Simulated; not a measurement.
# Monolayer WS2 with one P in place of S in a 2 × 2 cell: simulated STM, part 2 of 3

Aim: relax monolayer WS2 with one P in place of S in a 2 × 2 cell, then simulate its STM images at several biases.

DFT PBE+D3(BJ), scalar-relativistic, plane waves, PAW. The steps go on from the part before.

### 4 Relaxing the atoms

input.yaml reads:

```yaml
crystal:
  lattice:
    - [6.3226234263, 0.0, 0.0]
    - [-3.1613117132, 5.4755525057, 0.0]
    - [0.0, 0.0, 23.1509546312]
  atoms:
    - { symbol: S, position: [0.1666666667, 0.3333333333, 0.4319476306] }
    - { symbol: S, position: [0.1666666667, 0.8333333333, 0.4319476306] }
    - { symbol: S, position: [0.6666666667, 0.3333333333, 0.4319476306] }
    - { symbol: S, position: [0.6666666667, 0.8333333333, 0.4319476306] }
    - { symbol: W, position: [0.3333333333, 0.1666666667, 0.4999996334] }
    - { symbol: W, position: [0.3333333333, 0.6666666667, 0.4999996334] }
    - { symbol: W, position: [0.8333333333, 0.1666666667, 0.4999996334] }
    - { symbol: W, position: [0.8333333333, 0.6666666667, 0.4999996334] }
    - { symbol: P, position: [0.1666666667, 0.3333333333, 0.5680523694], spin: 1.0 }
    - { symbol: S, position: [0.1666666667, 0.8333333333, 0.5680523694] }
    - { symbol: S, position: [0.6666666667, 0.3333333333, 0.5680523694] }
    - { symbol: S, position: [0.6666666667, 0.8333333333, 0.5680523694] }
basis:
  ecutwfc: 420.0
  fft_grid_basis: typed
kpoints:
  mp_grid: { grid: [6, 6, 1] }
hamiltonian:
  xc: pbe
  dispersion: d3bj
  pseudopotentials: { kind: paw }
scf:
  occupations: { method: gaussian, width: 0.05 }
output:
  forces: true
  eigenvalues: true
  populations: true
efield:
  axis: 3
  dipole_correction: true
  ramp_width: 0.04
magnetization:
  spin_polarized: true
relax:
  adjacent_minimum: "off"
  f_tol: 0.04
  max_steps: 40
```

The run is started by

```sh
$ dft run input.yaml --threads 4 --pin off --max-ram 8847MiB --backend cpu --events-out ev --progress --plain --runs-dir out
```

Output:

```text
Warning: RAYON_NUM_THREADS=4 ignored (pool sized by the plan → 4); use --threads N
Engine: dft, aarch64-unknown-linux-gnu
Pseudopotentials: kind: paw
Pseudopotential: S, paw, valence charge 6, recommended cutoff 420 eV (normal), S.paw
Pseudopotential: W, paw, valence charge 14, recommended cutoff 420 eV (normal), W.paw
Pseudopotential: P, paw, valence charge 5, recommended cutoff 420 eV (normal), P.paw
Functional definition: PBE
  parameter kappa = 0.804
  parameter beta = 0.06672455060314922
  exchange = pbe_x(kappa = kappa, mu = beta*pi^2/3)
  correlation = pbe_c(beta = beta)
Crystal: 12 atoms, lattice volume = 801.483 Å³
Basis set: ecut = 420 eV, 15641 PW (Γ), exchange–correlation on 90×90×320 points (8 copies of the dense FFT grid, shifted against one another)
Bands: 64, of which v1, the nominal top of the filled ones, is band 52 counted from 1 (51 counted from 0)
Symmetry: 6 space group operations
k-points: 7 of 36 (time reversal used)
Non-local potential: S, projectors of the file, l = 0: 2, l = 1: 2, l = 2: 2
Non-local potential: W, projectors of the file, l = 0: 3, l = 1: 2, l = 2: 2, l = 3: 1
Non-local potential: P, projectors of the file, l = 0: 2, l = 1: 2, l = 2: 2
PAW form: soft (Blöchl's): semilocal exchange-correlation on the pseudo side does not see the compensation charge
PAW one-centre angular grid: S, 110 points (default); XC on 64 Gauss nodes
PAW one-centre angular grid: W, 590 points (default); XC on 64 Gauss nodes
PAW one-centre angular grid: P, 110 points (default); XC on 64 Gauss nodes
Initial density: superposition of atomic densities (neutral atoms: chi_scale 0, normalization atom)
Starting moments: Σ|m| = 1 μB on 1 of 12 sites
Initial wavefunctions: pseudopotential atomic-orbital guess
Functional: x = pbe(κ = 0.804, μ = 0.2195149727645171), c = pbe(β = 0.06672455060314922)
SCF iter   1: F=—  HF=-48621.581689 eV  |F-HF|=—  |Δ(HF+E_count)|=         —  Δρ=1.25e-2 (↑1.18e-2 ↓1.25e-2)  dr2=5.90e0  dr2_m=3.35e-2  M=0.701 μB ∫|m|=0.711 μB  β_m=1.00  ethr=3.10e-3  p=-0.000 e·Å  D=-1.15e-8 V/Å  ΔV_dip=0.00 eV  dr2_dipole=3.06e-2  V_vac-E_F(+/−)=6.63/6.63 eV  ⟨swp⟩=8.7  Hψ=4485  notcnv=0
Mixer restart at iter 1: flushing history
efield: sawtooth ramp at fractional position 0.9800 (placed from the atoms, in the widest stretch of the axis that holds none; the zero of the levels goes with the place), width 0.0400; the density the first Hamiltonian is built on has a dipole p = -0.000 e·Å; the dipole correction subtracts the counter field D = -1.15e-8 V/Å, which shifts the + side's vacuum level by +0.00 eV against the − side's; the planar-averaged density in the ramp window peaks in size at 1.6e-6 e/Å³
preconditioner: auto → Resta (q_TF=auto, 1.938 Å⁻¹)  ε∞=2.7  [insulator: Δε(μ)=0.051 eV  Ē_g=8.512 eV  σ=0.050 eV  W_gap=0.51  n_scr=80 (ndim 8)  ℏωp=11.1 eV  f_vac=0.694  D(μ)=6.18/eV (n_scr^D=26)  ε∞_Penn≈2.7  vacuum switching on, ρ_ref=5.3e-3 e/Å³]
spin=Collinear: Resta preconditioning applied to the charge; magnetization (m = ρ↑ − ρ↓) channel mixes plain (no charge-response kernel on spin).
SCF iter   2: F=—  HF=-48620.795768 eV  |F-HF|=—  |Δ(HF+E_count)|=   7.86e-1  Δρ=7.54e-3 (↑7.34e-3 ↓7.54e-3)  dr2=2.12e0  dr2_m=2.55e-3  M=0.645 μB ∫|m|=0.657 μB  β_m=0.47  ethr=3.10e-3  p=0.062 e·Å  D=1.39e-2 V/Å  ΔV_dip=-0.32 eV  dr2_dipole=7.71e-3  V_vac-E_F(+/−)=6.28/6.60 eV  ⟨swp⟩=2.4  Hψ=1503  notcnv=0  defer=78
preconditioner: auto → LDOS  [metal: Δε(μ)=0.052 eV  Ē_g=8.335 eV  σ=0.050 eV  W_gap=0.47  n_scr=80 (ndim 8)  ℏωp=11.1 eV  f_vac=0.694  D(μ)=5.91/eV (n_scr^D=14)]
spin=Collinear: LDOS preconditioning applied to the charge; magnetization (m = ρ↑ − ρ↓) channel mixes plain (no charge-response kernel on spin).
density mixer auto → msr1: a metal under ldos (density of states about μ 0.63 of a free-electron gas's, 80 screened modes)
SCF iter   3: F=—  HF=-48621.000512 eV  |F-HF|=—  |Δ(HF+E_count)|=   2.05e-1  Δρ=2.76e-3 (↑2.40e-3 ↓2.76e-3)  dr2=1.40e-1  dr2_m=5.54e-3  M=0.658 μB ∫|m|=0.673 μB  β_m=0.57  ethr=2.06e-3  p=0.044 e·Å  D=1.00e-2 V/Å  ΔV_dip=-0.23 eV  dr2_dipole=6.45e-3  V_vac-E_F(+/−)=5.81/6.05 eV  ⟨swp⟩=3.0  Hψ=1570  notcnv=0  defer=78
SCF iter   4: F=—  HF=-48621.132673 eV  |F-HF|=—  |Δ(HF+E_count)|=         —  Δρ=1.22e-3 (↑1.15e-3 ↓1.22e-3)  dr2=1.70e-2  dr2_m=4.92e-3  M=0.473 μB ∫|m|=0.495 μB  β_m=0.57  ethr=1.36e-4  p=0.013 e·Å  D=2.86e-3 V/Å  ΔV_dip=-0.07 eV  dr2_dipole=2.92e-4  V_vac-E_F(+/−)=5.78/5.85 eV  ⟨swp⟩=2.8  Hψ=1542  notcnv=0  defer=78
SCF iter   5: F=—  HF=-48621.141519 eV  |F-HF|=—  |Δ(HF+E_count)|=   8.85e-3  Δρ=6.59e-4 (↑6.38e-4 ↓6.59e-4)  dr2=2.94e-3  dr2_m=2.36e-3  M=0.438 μB ∫|m|=0.453 μB  β_m=0.79  ethr=1.65e-5  p=0.004 e·Å  D=9.23e-4 V/Å  ΔV_dip=-0.02 eV  dr2_dipole=1.55e-4  V_vac-E_F(+/−)=5.75/5.78 eV  ⟨swp⟩=2.2  Hψ=1453  notcnv=0  defer=78
SCF iter   6: F=—  HF=-48621.146883 eV  |F-HF|=—  |Δ(HF+E_count)|=   5.36e-3  Δρ=2.72e-4 (↑2.32e-4 ↓2.72e-4)  dr2=1.64e-3  dr2_m=3.80e-4  M=0.366 μB ∫|m|=0.376 μB  β_m=0.78  ethr=2.86e-6  p=-0.005 e·Å  D=-1.16e-3 V/Å  ΔV_dip=0.03 eV  dr2_dipole=9.44e-5  V_vac-E_F(+/−)=5.77/5.74 eV  ⟨swp⟩=3.0  Hψ=1779  notcnv=0  defer=78
SCF iter   7: F=—  HF=-48621.147457 eV  |F-HF|=—  |Δ(HF+E_count)|=   5.74e-4  Δρ=1.60e-4 (↑1.31e-4 ↓1.60e-4)  dr2=3.07e-4  dr2_m=1.33e-4  M=0.326 μB ∫|m|=0.335 μB  β_m=0.85  ethr=1.59e-6  p=-0.008 e·Å  D=-1.76e-3 V/Å  ΔV_dip=0.04 eV  dr2_dipole=1.75e-5  V_vac-E_F(+/−)=5.78/5.74 eV  ⟨swp⟩=3.0  Hψ=1350  notcnv=0  defer=75
SCF iter   8: F=—  HF=-48621.147819 eV  |F-HF|=—  |Δ(HF+E_count)|=   3.61e-4  Δρ=9.43e-5 (↑9.43e-5 ↓8.62e-5)  dr2=3.97e-5  dr2_m=5.49e-5  M=0.271 μB ∫|m|=0.278 μB  β_m=0.92  ethr=2.98e-7  p=-0.010 e·Å  D=-2.28e-3 V/Å  ΔV_dip=0.05 eV  dr2_dipole=8.77e-7  V_vac-E_F(+/−)=5.80/5.75 eV  ⟨swp⟩=3.2  Hψ=1872  notcnv=0  defer=75
SCF iter   9: F=—  HF=-48621.147938 eV  |F-HF|=—  |Δ(HF+E_count)|=   1.19e-4  Δρ=6.87e-5 (↑6.73e-5 ↓6.87e-5)  dr2=9.80e-6  dr2_m=3.32e-5  M=0.238 μB ∫|m|=0.244 μB  β_m=0.96  ethr=3.86e-8  p=-0.010 e·Å  D=-2.32e-3 V/Å  ΔV_dip=0.05 eV  dr2_dipole=7.31e-7  V_vac-E_F(+/−)=5.80/5.75 eV  ⟨swp⟩=3.0  Hψ=1669  notcnv=0  defer=75
SCF iter  10: F=—  HF=-48621.148101 eV  |F-HF|=—  |Δ(HF+E_count)|=   1.64e-4  Δρ=4.41e-5 (↑3.96e-5 ↓4.41e-5)  dr2=2.12e-5  dr2_m=1.10e-5  M=0.165 μB ∫|m|=0.169 μB  β_m=0.98  ethr=9.52e-9  p=-0.010 e·Å  D=-2.34e-3 V/Å  ΔV_dip=0.05 eV  dr2_dipole=1.14e-7  V_vac-E_F(+/−)=5.80/5.75 eV  ⟨swp⟩=4.0  Hψ=2152  notcnv=0  defer=75
SCF iter  11: F=—  HF=-48621.148161 eV  |F-HF|=—  |Δ(HF+E_count)|=   5.95e-5  Δρ=2.83e-5 (↑2.43e-5 ↓2.83e-5)  dr2=7.90e-6  dr2_m=4.48e-6  M=0.114 μB ∫|m|=0.117 μB  β_m=0.99  ethr=9.52e-9  p=-0.010 e·Å  D=-2.33e-3 V/Å  ΔV_dip=0.05 eV  dr2_dipole=1.12e-7  V_vac-E_F(+/−)=5.80/5.75 eV  ⟨swp⟩=3.9  Hψ=2034  notcnv=0  defer=75
SCF iter  12: F=—  HF=-48621.148203 eV  |F-HF|=—  |Δ(HF+E_count)|=   4.23e-5  Δρ=1.63e-5 (↑1.47e-5 ↓1.63e-5)  dr2=9.78e-6  dr2_m=7.52e-7  M=0.052 μB ∫|m|=0.053 μB  β_m=0.79  ethr=7.67e-9  p=-0.010 e·Å  D=-2.27e-3 V/Å  ΔV_dip=0.05 eV  dr2_dipole=4.78e-9  V_vac-E_F(+/−)=5.80/5.75 eV  ⟨swp⟩=3.9  Hψ=2086  notcnv=0  defer=75
SCF iter  13: F=—  HF=-48621.148211 eV  |F-HF|=—  |Δ(HF+E_count)|=   7.27e-6  Δρ=5.23e-6 (↑5.10e-6 ↓5.23e-6)  dr2=8.48e-7  dr2_m=1.02e-7  M=0.015 μB ∫|m|=0.015 μB  β_m=0.81  ethr=7.67e-9  p=-0.010 e·Å  D=-2.25e-3 V/Å  ΔV_dip=0.05 eV  dr2_dipole=1.77e-10  V_vac-E_F(+/−)=5.80/5.75 eV  ⟨swp⟩=3.2  Hψ=2015  notcnv=0  defer=75
SCF iter  14: F=-48621.148212 eV  HF=-48621.148212 eV  |F-HF|=3.67e-8  |Δ(HF+E_count)|=   1.27e-6  Δρ=2.14e-6 (↑1.78e-6 ↓2.14e-6)  dr2=1.92e-7  dr2_m=8.24e-9  M=0.001 μB ∫|m|=0.001 μB  ethr=8.24e-10  p=-0.010 e·Å  D=-2.25e-3 V/Å  ΔV_dip=0.05 eV  dr2_dipole=4.02e-10  V_vac-E_F(+/−)=5.80/5.75 eV  ⟨swp⟩=12.8  Hψ=4548  notcnv=0
WARN: the starting moments were not kept: the SCF closed with an absolute magnetisation of 6.5e-4 μB, where they sum to 1 μB in size (1 site). That is at most 0.1 of that sum. Measured as dr2_m measures the in/out step, that magnetisation stands 1.5e-8 eV from none, at or under the dr2_threshold of 4.0e-5 eV: it is no larger than a step whose dr2_m would equal this threshold. The system may hold no moment; this SCF shows only that its start led to no more than that. To try another start: raise the starting moments (crystal.atoms[].spin, magnetization.per_species, magnetization.initial_magnetization, or on a non-collinear deck that types none of these the spinor_matrix: blocks that start its atoms; where the total moment is fixed, keep their sum and leave initial_magnetization as it is; typed ones take the place of any that the run laid by itself, positive ones on a crystal's lanthanoids without a Hubbard term where scf.initial_density.shell_occupations: [] is typed) or, if the notice of its spin-set hold's release reads "site moments contracting" or "site moments show no strong build", lengthen the hold (scf.mixing.spin_hold: { on: { confirm: 4 } }). Each may lead to a state that holds a moment. A second SCF, from the converged charge density, with the starting moments and any scf.initial_density.shell_occupations laid on it anew, would have followed, and was not run: the deck does not ask for one (magnetization.retry_lost_moments is false, the default). To let it run, set magnetization.retry_lost_moments: true and run the deck again, where that key's refused combinations let it; where memory then withholds it, that run's warning says so.
SCF 1 converged in 14 iterations: F = -48621.148212 eV  dr2 = 1.92e-7
relax step   1: F+E_penalty+E_count = -48621.14821181 eV  Δ(F+E_penalty+E_count) = +0.000e0 eV  max|allowed force component| = 2.376e-1 eV/Å  Δτ_max = 0.0000 Å  (14 SCF iters, dr2 threshold 4.00e-5 eV, accepted)
[... 29 lines left out ...]
relax step   2: F+E_penalty+E_count = -48621.15479066 eV  Δ(F+E_penalty+E_count) = -6.579e-3 eV  max|allowed force component| = 1.301e-1 eV/Å  Δτ_max = 0.0327 Å  (13 SCF iters, dr2 threshold 3.53e-6 eV, accepted)
[... 14 lines left out ...]
relax step   3: F+E_penalty+E_count = -48621.15931084 eV  Δ(F+E_penalty+E_count) = -4.520e-3 eV  max|allowed force component| = 4.123e-2 eV/Å  Δτ_max = 0.0113 Å  (8 SCF iters, accepted)
[... 21 lines left out ...]
relax step   4: F+E_penalty+E_count = -48621.15942161 eV  Δ(F+E_penalty+E_count) = -1.108e-4 eV  max|allowed force component| = 1.302e-2 eV/Å  Δτ_max = 0.0019 Å  (10 SCF iters, accepted)
SCF converged after 10 iterations
Magnetization: 0.0004 μB (51.5002 up, 51.4998 down)
Absolute magnetization: 0.0004 μB (∫|ρ↑−ρ↓|, with the PAW one-centre terms)
Spin contamination: 0.0000 ħ² per cell (⟨S²⟩ above its minimum at these occupations)
Per-site moments (μB) at R_I (Å): [(-5.188227357793053e-7, 0.99252389460603), (5.023071472932168e-6, 0.9910283964823327), (5.023071472930251e-6, 0.991028396482333), (5.02307147295598e-6, 0.991028396482333), (4.1964675724499426e-5, 0.9925238946060302), (4.196467572438492e-5, 0.9925238946060304), (4.196467572443694e-5, 0.99252389460603), (3.7015390996931965e-5, 0.9910283964823327), (4.3180727998826434e-5, 1.0004445741043089), (4.534878843503379e-6, 0.9932474015388648), (4.534878843486647e-6, 0.9932474015388653), (4.5348788435061284e-6, 0.993247401538865)]
Free energy (F): -48621.159422 eV
Harris-Foulkes:  -48621.159422 eV  (|F-HF|=3.20e-10)
Internal energy: -48621.145023 eV  (E = F + TS)
E sigma→0 (E₀):  -48621.152222 eV
Entropy (-TS):   -0.014399 eV (-1.200 meV/atom)
Fermi energy:    -1.335247 eV
Dipole field:    D = -0.004606 V/Å  (p = -0.020401 e·Å, saw-weighted, corrected)
Work function:   Φ+ = 5.8435 eV   Φ− = 5.7369 eV
Levels:          The Fermi level and band energies are counted from a zero that moves with the ramp; work functions are not
--- Per-component energies (eV) ---
  E_band       = -2008.082649
  E_kinetic    = 2629.345256
  E_local      = -76695.674948  (includes V_loc(G=0)·N_el)
  E_nonlocal   = 235.094222
  E_hartree    = 36999.425243
  E_xc         = -1812.489768
  E_vxc        = -1632.596071  (∫ρ·V_xc dr)
  E_paw        = -39021.739044  (= ΣΔE_a)
  E_vpaw       = -543.093374  (= ΣTr[D̂ρ^β])
  E_aug_tail   = -0.000247  (compensation charges beyond the density's cutoff)
  E_efield     = 0.000047  (sawtooth field / dipole correction)
  E_vefield    = -0.007640  (∫n·V_field dr)
  E_ewald      = 29048.643482
  E_disp       = -3.749266  (pairwise vdW)
  E_smearing   = -0.014399  (= −TS)
  E_closure    = 0.000000  (closes the sum)
  Σ components = -48621.159422   (vs F -48621.159422, Δ=0.00e0)
--- Forces (eV/Å), atoms counted from 1 ---
  atom   1  S      0.00000000     0.00000000     0.01301878
  atom   2  S     -0.00113456    -0.00065504    -0.00259213
  atom   3  S     -0.00000000     0.00131007    -0.00259213
  atom   4  S      0.00113456    -0.00065504    -0.00259213
  atom   5  W     -0.00620855     0.00358451    -0.00363337
  atom   6  W      0.00000000    -0.00716902    -0.00363337
  atom   7  W      0.00620855     0.00358451    -0.00363337
  atom   8  W     -0.00000000    -0.00000000    -0.00470742
  atom   9  P      0.00000000     0.00000000     0.00574472
  atom  10  S      0.00077986     0.00045025     0.00153916
  atom  11  S      0.00000000    -0.00090051     0.00153916
  atom  12  S     -0.00077986     0.00045025     0.00153916
  max |Σ_I F_I| component: 2.96e-6 eV/Å
--- Band table (eV; the first three rows and the last of 14) ---
  k-point 0 ↑: bands = ["-75.2700", "-75.0765", "-75.0629", "-75.0629", "-39.6732", "-39.6732", "-39.5685", "-39.5175", "-39.3813", "-39.3813", "-39.3428", "-39.3226", "-39.3226", "-39.2991", "-39.1949", "-39.1949", "-15.9482", "-14.3689", "-13.9023", "-13.9023", "-13.7874", "-13.6605", "-13.6605", "-10.7140", "-7.7474", "-7.6629", "-7.6629", "-7.5462", "-6.3810", "-6.2978", "-6.2978", "-5.6864", "-5.6864", "-5.3213", "-4.6175", "-4.4891", "-4.4891", "-3.9173", "-3.9173", "-3.4088", "-3.4088", "-3.3944", "-2.8358", "-2.7253", "-2.7253", "-2.4980", "-2.1668", "-2.1668", "-1.7942", "-1.7942", "-1.7396", "-1.1641", "1.6810", "1.6810", "1.7569", "1.7569", "1.7866", "2.0364", "2.0364", "2.1164", "2.3715", "2.3715", "2.7838", "2.7838"]
[... 3 lines left out ...]
--- Relaxed structure (4 steps of the walk, 4 accepted, 0 SCFs on fresh bases) ---
  F+E_penalty+E_count = -48621.15942161 eV   max|allowed force component| = 1.302e-2 eV/Å
  atoms:
    - { symbol: S, position: [0.16666666666666669, 0.33333333333333337, 0.4314114822934153] }
    - { symbol: S, position: [0.164531644642315, 0.8322658223211576, 0.4320384058459368] }
    - { symbol: S, position: [0.6677341776788425, 0.335468355357685, 0.4320384058459368] }
    - { symbol: S, position: [0.6677341776788426, 0.8322658223211578, 0.4320384058459368] }
    - { symbol: W, position: [0.33203924509005345, 0.16796075490994652, 0.49983995215190896] }
    - { symbol: W, position: [0.3320392450900535, 0.664078490180107, 0.49983995215190896] }
    - { symbol: W, position: [0.8359215098198931, 0.16796075490994652, 0.49983995215190896] }
    - { symbol: W, position: [0.8333333333333334, 0.6666666666666667, 0.5001056429063612] }
    - { symbol: P, position: [0.16666666666666669, 0.33333333333333337, 0.5695217112452187] }
    - { symbol: S, position: [0.1672811866625053, 0.8336405933312527, 0.5677748743871558] }
    - { symbol: S, position: [0.6663594066687474, 0.3327188133374948, 0.5677748743871558] }
    - { symbol: S, position: [0.6663594066687475, 0.8336405933312528, 0.5677748743871558] }
--- Löwdin populations: 12 sites ---
  site symbol       q [e]    m [muB]
     0      S      6.1009    -0.0000
     1      S      6.1205     0.0000
     2      S      6.1205     0.0000
     3      S      6.1205     0.0000
     4      W     13.5541     0.0001
     5      W     13.5541     0.0001
     6      W     13.5541     0.0001
     7      W     13.5043     0.0001
     8      P      5.1181     0.0001
     9      S      6.0969     0.0000
    10      S      6.0969     0.0000
    11      S      6.0969     0.0000
  spilling = 0.009340 (of n_electrons = 103.000000)
```

Wall time 3.6 min (4 threads of Arm Neoverse N1, shared host); peak memory 1.8 GiB.

Step by step:

```csv
step,E - E(step 1) (eV/cell),largest force component (eV/Å)
1,0.0000,0.2376
2,-0.0066,0.1301
3,-0.0111,0.0412
4,-0.0112,0.0130
```

Step 1 is the start.

From the log: work function 5.84 eV (top face), 5.74 eV (bottom face); dipole along +c -0.020 e·Å per cell.

(Part 2 of 3 ends here.)
